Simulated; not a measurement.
# The first electron to leave V¹³⁺

V¹³⁺ stands in [Ne]. From which sub-shell is an electron easiest to take? Each removal is a run of its own. The parent's configuration is the lowest that an earlier search found at this level.

The numbers are computed with a radial shooting solver on a logarithmic mesh, Libxc functionals (scalar-relativistic Kohn-Sham, PBEsol, spin-polarised, spherical densities, finite nucleus; open shells are filled with parallel spins first), except any that are marked as measured or tabulated.

5 further runs of the same task are left out: 5 set aside as unsound or not needed.

## (1) Starting point

```
element            : vanadium (Z = 23)
charge             : +13
electrons          : 10
configuration      : [Ne]
nuclear rms radius : 3.6002 fm
```

The outer shells:

V¹³⁺
```
[He] core
2s [↑↓]
2p [↑↓][↑↓][↑↓]
```

## (2) The parent, V¹³⁺

From an earlier run at this level the parent has E = -876.408912 hartree and these outer levels (eV):

| level | occupation | energy (eV) |
| --- | --- | --- |
| 1s | 2 | -5735.4 |
| 2s | 2 | -953.93 |
| 2p | 6 | -858.32 |

## (3) Remove 2p: [He] 2s2 2p5

Input:

```text
Z 23
configuration [He] 2s2 2p5
relativity scalar-relativistic
functional pbe_sol,pbe_sol
spin polarised
nucleus finite rms 3.6002 fm
c 137.035999084
```

## (4) Remove 2s: [He] 2s1 2p6

Settings, as their differences from step 3:

```diff
@@ -1,3 +1,3 @@
 Z 23
-configuration [He] 2s2 2p5
+configuration [He] 2s1 2p6
 relativity scalar-relativistic
```

## (5) Remove 1s: 1s1 2s2 2p6

Settings, as their differences from step 4:

```diff
@@ -1,3 +1,3 @@
 Z 23
-configuration [He] 2s1 2p6
+configuration 1s1 2s2 2p6
 relativity scalar-relativistic
```

Before running it: what results should come out? Wanted: for each run, case; final configuration; Δ-SCF; −ε of the level emptied.

As calculated:

| case | final configuration | Δ-SCF (eV) | −ε of the level emptied (eV) |
| --- | --- | --- | --- |
| remove 2p | [He] 2s2 2p5 | 897.83 | 858.32 |
| remove 2s | [He] 2s1 2p6 | 988.86 | 953.93 |
| remove 1s | 1s1 2s2 2p6 | 5863.9 | 5735.4 |

What this shows: Removal from 2p costs least (897.83 eV), ahead of 2s (988.86 eV). 2p is also the highest occupied level of the parent. NIST lists 896.0 eV (measured), between the same two configurations. Open shells are spherical and high-spin; term and fine-structure splittings are not resolved.

**Sources of the measured values.**

From NIST: ionisation energy of V¹³⁺ 896 ± 0.4 eV.

Time and hardware: 4 timed runs behind this needed 0.05 s of wall time each, on one thread (processor not recorded).
